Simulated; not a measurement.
**Li: from a guess to a relaxed structure**

Aim: relax a trial structure of Li and see where it ends, then test the end with a random kick.

Program: an electronic-structure code. Level of theory: DFT PBE, scalar-relativistic, plane waves, PAW. These are calculated values, not measurements.

## 1. The system as given

The structure is monoclinic, space group C2/m (No. 12). The conventional cell has a = 6.630 Å, b = 3.736 Å, c = 4.624 Å, α = 90.00°, β = 91.70°, γ = 90.00°. Li (site symmetry m) has 5 Li at 2.60 to 2.66 Å as nearest neighbours. Li (site symmetry 2/m) is surrounded by 6 Li at 2.60 to 2.64 Å.

Coordinates:

```
CELL_PARAMETERS angstrom
3.31497 -1.86788 0.00000
3.31497 1.86788 0.00000
-0.13741 0.00000 4.62189
ATOMIC_POSITIONS crystal
Li 0.31769 0.31769 0.68403
Li 0.68231 0.68231 0.31597
Li 0.00000 0.00000 0.00000
```

Recipe of the guess: 5-, 6-connected net of one element (C2/m, No. 12). Lengths come from tabulated atomic sizes and are only a guess.

## 2. The guess as it stands, on a coarse mesh

Contents of input.yaml:

```yaml
crystal:
  lattice:
    - [3.31496611, -1.86788246, 0.0]
    - [3.31496611, 1.86788246, 0.0]
    - [-0.13741141, 0.0, 4.62188811]
  atoms:
    - { symbol: Li, position: [0.317687, 0.317687, 0.68403202] }
    - { symbol: Li, position: [0.682313, 0.682313, 0.31596798] }
    - { symbol: Li, position: [0.0, 0.0, 0.0] }
basis:
  ecutwfc: 420
kpoints:
  mp_grid: { grid: [6, 6, 4] }
hamiltonian:
  xc: pbe
scf:
  occupations: { method: gaussian, width: 0.1 }
  lower_state_search: "off"
output:
  forces: true
  stress: true
  eigenvalues: true
```

The run is started by

```
dft run input.yaml --threads 1 --pin off --max-ram 2560MiB --backend cpu --events-out ev --progress --plain --runs-dir out
```

Log, cut to the lines that bear on the results:

```text
Warning: RAYON_NUM_THREADS=1 ignored (pool sized by the plan → 1); use --threads N
[...]
Pseudopotentials: kind: paw
Pseudopotential: Li, paw, valence charge 3, recommended cutoff 420 eV (normal), Li.paw
Functional definition: PBE
[...]
Crystal: 3 atoms, lattice volume = 57.237 Å³
Basis set: ecut = 420 eV, 1123 PW (Γ), exchange–correlation on 54×54×64 points (8 copies of the dense FFT grid, shifted against one another)
Bands: 9, of which v1, the nominal top of the filled ones, is band 5 counted from 1 (4 counted from 0)
Symmetry: 4 space group operations
Space group: C2/m (ITA 12), of the structure as read, at distance tolerance 3.9e-5 Å
k-points: 47 of 144
[...]
SCF converged after 6 iterations
Free energy (F): -613.602702 eV
[...]
E sigma→0 (E₀):  -613.596693 eV
Entropy (-TS):   -0.012018 eV (-4.006 meV/atom)
Fermi energy:    1.209749 eV
[...]
--- Forces (eV/Å), atoms counted from 1 ---
  atom   1  Li     0.18134459     0.00000000    -0.14609861
  atom   2  Li    -0.18134459    -0.00000000     0.14609861
  atom   3  Li     0.00000000     0.00000000     0.00000000
[...]
--- Stress (GPa, compression-positive) ---
        0.451159      -0.000000       0.604309
       -0.000000       0.858764      -0.000000
        0.604309      -0.000000       1.890799
  P = ⅓ Tr σ = 1.0669 GPa (10.669 kbar)
--- Band table (eV; the first three rows and the last of 47) ---
  k-point 0: bands = ["-45.5268", "-45.4545", "-45.4432", "-2.3904", "2.8507", "3.1927", "7.2935", "7.6788", "7.9828"]
[...]
```

It took 0.97 s on 1 thread of Arm Neoverse V2, shared host; peak memory 0.29 GiB.

Read-out: pressure 1.1 GPa, largest force 0.23 eV/Å, gap on this mesh none (metal). The coarse relaxation is skipped.

(Continued in part 2 of 4.)
